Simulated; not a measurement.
# C2H4AlN: single points with varied inputs, part 2 of 2

Gaussian basis; the settings change from run to run.

## (7) BHLYP/aug-cc-pVTZ

This run has multiplicity 3, a point charge of 1.00 e beside it.

in.yaml

```yaml
crystal:
  periodic: [false, false, false]
  atoms:
    - {symbol: C, position_ang: [1.086520, 1.958167, -1.131732]}
    - {symbol: C, position_ang: [0.551279, 1.162973, -0.392639]}
    - {symbol: Al, position_ang: [-0.292767, -0.063630, 0.799900]}
    - {symbol: N, position_ang: [-0.635574, -1.680102, 0.191089]}
    - {symbol: H, position_ang: [1.558191, 2.658593, -1.783391]}
    - {symbol: H, position_ang: [-0.681870, 0.320361, 2.277869]}
    - {symbol: H, position_ang: [-0.417713, -1.999818, -0.738763]}
    - {symbol: H, position_ang: [-1.075966, -2.413644, 0.721870]}
basis:
  gaussian: {orbitals: aug-cc-pVTZ, point_charges: [{charge: 1.00, position_ang: [6.476, -0.347, -0.728]}]}
magnetization: {spin_polarized: true, initial_magnetization: 2}
hamiltonian: {xc: {name: BHLYP}}
output: {forces: true}
```

Command:

```bash
> dft run in.yaml --threads 2 --pin off --events-out ev --progress --plain --max-ram 4352MiB
```

The log of the run, shortened:

```text
Functional definition: BHLYP
  name "BHLYP"
  cite "Becke, J. Chem. Phys. 98, 1372 (1993) doi:10.1063/1.464304"
  cite "Becke, Phys. Rev. A 38, 3098 (1988) doi:10.1103/PhysRevA.38.3098"
  cite "Lee, Yang & Parr, Phys. Rev. B 37, 785 (1988) doi:10.1103/PhysRevB.37.785"
[...]
1310 factors; their error is unknown
[...]
mean field -10220.36332932 eV, -375.5914247416 hartree, gradient 1.5e-7 eV, S^2 2.007976; 4 other end points of the search recorded, 0 dependent functions left out
[...]
reference -10220.36355083 eV, -375.5914328818 hartree; 19, 17 occupied and 261, 263 virtual orbitals, 1310 factors
Total energy: -10220.36355083 eV, -375.5914328818 hartree
Atom 0 at     1.086520     1.958167    -1.131732 Å, force     4.273667     6.171637    -5.804954 eV/Å
Atom 1 at     0.551279     1.162973    -0.392639 Å, force    -4.025306    -6.004665     5.654725 eV/Å
Atom 2 at    -0.292767    -0.063630     0.799900 Å, force    -0.107630     0.242615     0.245701 eV/Å
Atom 3 at    -0.635574    -1.680102     0.191089 Å, force     0.082944    -0.501043    -0.311136 eV/Å
Atom 4 at     1.558191     2.658593    -1.783391 Å, force    -0.286556    -0.270571     0.282560 eV/Å
Atom 5 at    -0.681870     0.320361     2.277869 Å, force     0.119305     0.042354    -0.216491 eV/Å
Atom 6 at    -0.417713    -1.999818    -0.738763 Å, force    -0.178760     0.047108     0.370655 eV/Å
Atom 7 at    -1.075966    -2.413644     0.721870 Å, force     0.143842     0.276599    -0.234445 eV/Å
Dipole moment:    -0.068564     0.048634    -0.296116 e Å
```

Wall time 76 s (2 threads of Arm Neoverse V1, shared host); peak memory 1.2 GiB.

Largest force 9.490 eV/Å, dipole 1.48 D, ⟨S²⟩ 2.008.

## (8) r2SCAN/def2-TZVPP

Set apart from the defaults: multiplicity 3.

in.yaml, as its differences from that of step 7:

```diff
@@ -12,5 +12,5 @@
 basis:
-  gaussian: {orbitals: aug-cc-pVTZ, point_charges: [{charge: 1.00, position_ang: [6.476, -0.347, -0.728]}]}
+  gaussian: {orbitals: def2-TZVPP}
 magnetization: {spin_polarized: true, initial_magnetization: 2}
-hamiltonian: {xc: {name: BHLYP}}
+hamiltonian: {xc: {name: r2SCAN}}
 output: {forces: true}
```

Launched as before.

The log of the run, shortened:

```text
Functional definition: r2SCAN
  name "r2SCAN"
  cite "Furness, Kaplan, Ning, Perdew & Sun, J. Phys. Chem. Lett. 11, 8208 (2020) doi:10.1021/acs.jpclett.0c02405"
  cite "Furness, Kaplan, Ning, Perdew & Sun, J. Phys. Chem. Lett. 11, 9248 (2020) doi:10.1021/acs.jpclett.0c03077"
  parent r2scan
[...]
1020 factors; their error is unknown
[...]
mean field -10219.75883484 eV, -375.5692099792 hartree, gradient 4.7e-6 eV, S^2 2.010804; 8 other end points of the search recorded, 0 dependent functions left out
[...]
reference -10219.75885175 eV, -375.5692106003 hartree; 19, 17 occupied and 172, 174 virtual orbitals, 1020 factors
Total energy: -10219.75885175 eV, -375.5692106003 hartree
Atom 0 at     1.086520     1.958167    -1.131732 Å, force     3.289738     4.860896    -4.568839 eV/Å
Atom 1 at     0.551279     1.162973    -0.392639 Å, force    -3.409077    -5.141846     4.632516 eV/Å
Atom 2 at    -0.292767    -0.063630     0.799900 Å, force     0.434385     1.748625     0.478523 eV/Å
Atom 3 at    -0.635574    -1.680102     0.191089 Å, force    -0.196411    -1.106209    -0.524886 eV/Å
Atom 4 at     1.558191     2.658593    -1.783391 Å, force    -0.051045    -0.063935     0.082079 eV/Å
Atom 5 at    -0.681870     0.320361     2.277869 Å, force    -0.016897    -0.066888    -0.017572 eV/Å
Atom 6 at    -0.417713    -1.999818    -0.738763 Å, force    -0.012820    -0.116501    -0.077559 eV/Å
Atom 7 at    -1.075966    -2.413644     0.721870 Å, force    -0.037874    -0.114143    -0.004262 eV/Å
Dipole moment:     0.052830    -0.298143    -0.441107 e Å
```

It took 35 s on 2 threads of Arm Neoverse V1, shared host; peak memory 0.52 GiB.

Largest force 7.715 eV/Å, dipole 2.57 D, ⟨S²⟩ 2.011.

## (9) wB97/cc-pVDZ

Options: density fitting with def2-universal-jkfit.

in.yaml, as its differences from that of step 8:

```diff
@@ -12,5 +12,4 @@
 basis:
-  gaussian: {orbitals: def2-TZVPP}
-magnetization: {spin_polarized: true, initial_magnetization: 2}
-hamiltonian: {xc: {name: r2SCAN}}
+  gaussian: {orbitals: cc-pVDZ, fitting: {mean_field: def2-universal-jkfit}}
+hamiltonian: {xc: {name: wB97}}
 output: {forces: true}
```

Same command.

The log of the run, shortened:

```text
Functional definition: wB97
  name "wB97"
  cite "Chai & Head-Gordon, J. Chem. Phys. 128, 084106 (2008) doi:10.1063/1.2834918"
  cite "Becke, J. Chem. Phys. 107, 8554 (1997) doi:10.1063/1.475007"
[...]
  # The coefficients of nought are those of the uniform gas.
[...]
      + integral(e_c_pw_opposite_spin*poly(b97_u_opposite, 1, cos1, cos2, cos3, cos4))
427 factors; integrals over basis functions are off by at most 3.9e-1 eV
427 factors; integrals over basis functions are off by at most 9.4e-6 eV
[...]
mean field -10224.21656565 eV, -375.7330285646 hartree, gradient 9.9e-6 eV, S^2 0.000000; 0 other end points of the search recorded, 0 dependent functions left out
[...]
reference -10224.21655467 eV, -375.7330281613 hartree; 18, 18 occupied and 62, 62 virtual orbitals, 427 factors
Total energy: -10224.21655467 eV, -375.7330281613 hartree
Atom 0 at     1.086520     1.958167    -1.131732 Å, force     0.260890     0.388188    -0.359796 eV/Å
Atom 1 at     0.551279     1.162973    -0.392639 Å, force    -0.309853    -0.449165     0.438874 eV/Å
Atom 2 at    -0.292767    -0.063630     0.799900 Å, force    -0.046670     0.197001     0.324896 eV/Å
Atom 3 at    -0.635574    -1.680102     0.191089 Å, force    -0.003040     0.019204     0.027346 eV/Å
Atom 4 at     1.558191     2.658593    -1.783391 Å, force     0.211423     0.312220    -0.293781 eV/Å
Atom 5 at    -0.681870     0.320361     2.277869 Å, force    -0.011077     0.021101     0.051953 eV/Å
Atom 6 at    -0.417713    -1.999818    -0.738763 Å, force     0.062348    -0.172758    -0.345559 eV/Å
Atom 7 at    -1.075966    -2.413644     0.721870 Å, force    -0.164021    -0.315793     0.156066 eV/Å
Dipole moment:    -0.020182    -0.202774    -0.141038 e Å
```

Run time: 2.8 s. Hardware: 2 threads of Arm Neoverse V1, shared host.

Largest force 0.700 eV/Å, dipole 1.19 D.

## (10) B2GP-PLYP/def2-TZVP

Options: unrestricted orbitals.

in.yaml, as its differences from that of step 9:

```diff
@@ -12,4 +12,5 @@
 basis:
-  gaussian: {orbitals: cc-pVDZ, fitting: {mean_field: def2-universal-jkfit}}
-hamiltonian: {xc: {name: wB97}}
+  gaussian: {orbitals: def2-TZVP}
+magnetization: {spin_polarized: true, initial_magnetization: 0}
+hamiltonian: {xc: {name: B2GP-PLYP}}
 output: {forces: true}
```

Launched as before.

The log of the run, shortened:

```text
Functional definition: B2GP-PLYP
  name "B2GP-PLYP"
  cite "Karton, Tarnopolsky, Lamère, Schatz & Martin, J. Phys. Chem. A 112, 12868 (2008) doi:10.1021/jp801805p"
  cite "Becke, Phys. Rev. A 38, 3098 (1988) doi:10.1103/PhysRevA.38.3098"
  cite "Lee, Yang & Parr, Phys. Rev. B 37, 785 (1988) doi:10.1103/PhysRevB.37.785"
[...]
1018 factors; integrals over basis functions are off by at most 1.1e-3 eV
[...]
mean field -10212.45172722 eV, -375.3006787270 hartree, gradient 5.5e-6 eV, S^2 0.000000; 0 other end points of the search recorded, 0 dependent functions left out
8 core orbitals not correlated: weight in the atoms' cores, before any rotation towards them, 1.000 or more for the frozen orbitals, at most 0.000 for the correlated occupied ones
reference -10212.45185276 eV, -375.3006833405 hartree; 10, 10 occupied and 136, 136 virtual orbitals, 1018 factors
second order -18.33747511 eV of doubles, -0.00000000 eV of singles
[...]
Total energy: -10219.05334380 eV, -375.5432836616 hartree
Atom 0 at     1.086520     1.958167    -1.131732 Å, force     0.293857     0.434795    -0.407642 eV/Å
Atom 1 at     0.551279     1.162973    -0.392639 Å, force    -0.221351    -0.318241     0.316156 eV/Å
Atom 2 at    -0.292767    -0.063630     0.799900 Å, force    -0.025385     0.057715     0.128440 eV/Å
Atom 3 at    -0.635574    -1.680102     0.191089 Å, force    -0.020560    -0.084401    -0.024291 eV/Å
Atom 4 at     1.558191     2.658593    -1.783391 Å, force    -0.065046    -0.097128     0.089357 eV/Å
Atom 5 at    -0.681870     0.320361     2.277869 Å, force     0.031452    -0.031741    -0.120214 eV/Å
Atom 6 at    -0.417713    -1.999818    -0.738763 Å, force    -0.014649     0.009432     0.050714 eV/Å
Atom 7 at    -1.075966    -2.413644     0.721870 Å, force     0.021682     0.029569    -0.032520 eV/Å
Dipole moment:    -0.011544    -0.179290    -0.142555 e Å
```

Run time: 15 s. Hardware: 2 threads of Arm Neoverse V1, shared host; peak memory 0.82 GiB.

Largest force 0.665 eV/Å, dipole 1.10 D, ⟨S²⟩ 0.000.

## (11) All runs side by side

| level | charge | multiplicity | geometry | functions | energy (eV) | time |
| --- | --- | --- | --- | --- | --- | --- |
| SPW92/aug-cc-pVDZ | 0 | 1 | relaxed | 132 | -10164.265 | 1.6 s |
| CCSD/6-31G* | 0 | 3 | relaxed | 72 | -10196.140 | 72 s |
| PBE/cc-pVTZ | 0 | 1 | shaken | 180 | -10206.951 | 2.4 s |
| rPW86-PBE/ANO-RCC-VTZP | 0 | 1 | relaxed | 180 | -10256.691 | 10 s |
| PBE-QIDH/cc-pVDZ | 0 | 1 | relaxed | 80 | -10213.834 | 3.8 s |
| BHLYP/aug-cc-pVTZ | 0 | 3 | relaxed, point charge | 280 | -10220.364 | 76 s |
| r2SCAN/def2-TZVPP | 0 | 3 | relaxed | 191 | -10219.759 | 35 s |
| wB97/cc-pVDZ | 0 | 1 | relaxed | 80 | -10224.217 | 2.8 s |
| B2GP-PLYP/def2-TZVP | 0 | 1 | relaxed | 154 | -10219.053 | 15 s |

## (12) Outcome

What follows sums up all 2 parts.

```
                                         quantity                     value
                                             runs                         9
                                         quickest  SPW92/aug-cc-pVDZ, 1.6 s
                                          slowest   BHLYP/aug-cc-pVTZ, 76 s
spread of total energies, same state and geometry                   92.4 eV
                  dipole, same state and geometry            1.10 to 1.24 D
```

**Reading.** BHLYP/aug-cc-pVTZ took 49 times as long as SPW92/aug-cc-pVDZ. The jobs differ in tasks and options as well as level. Total energies at one charge and spin differ by 92 eV between levels, so only differences within one level mean anything. Some of these runs are scalar-relativistic and others not, which shifts the totals of all-electron atoms past neon by eV; core potentials, where a basis has them, take the core out of the total altogether. At the PBE0-D4/def2-TZVP geometry and in the same state, runs without warnings or point charges leave forces up to 1.88 eV/Å (SPW92/aug-cc-pVDZ), against 29.5 eV/Å where the atoms were moved. At that geometry and state the dipole changes by 13 % between the lowest and highest value.
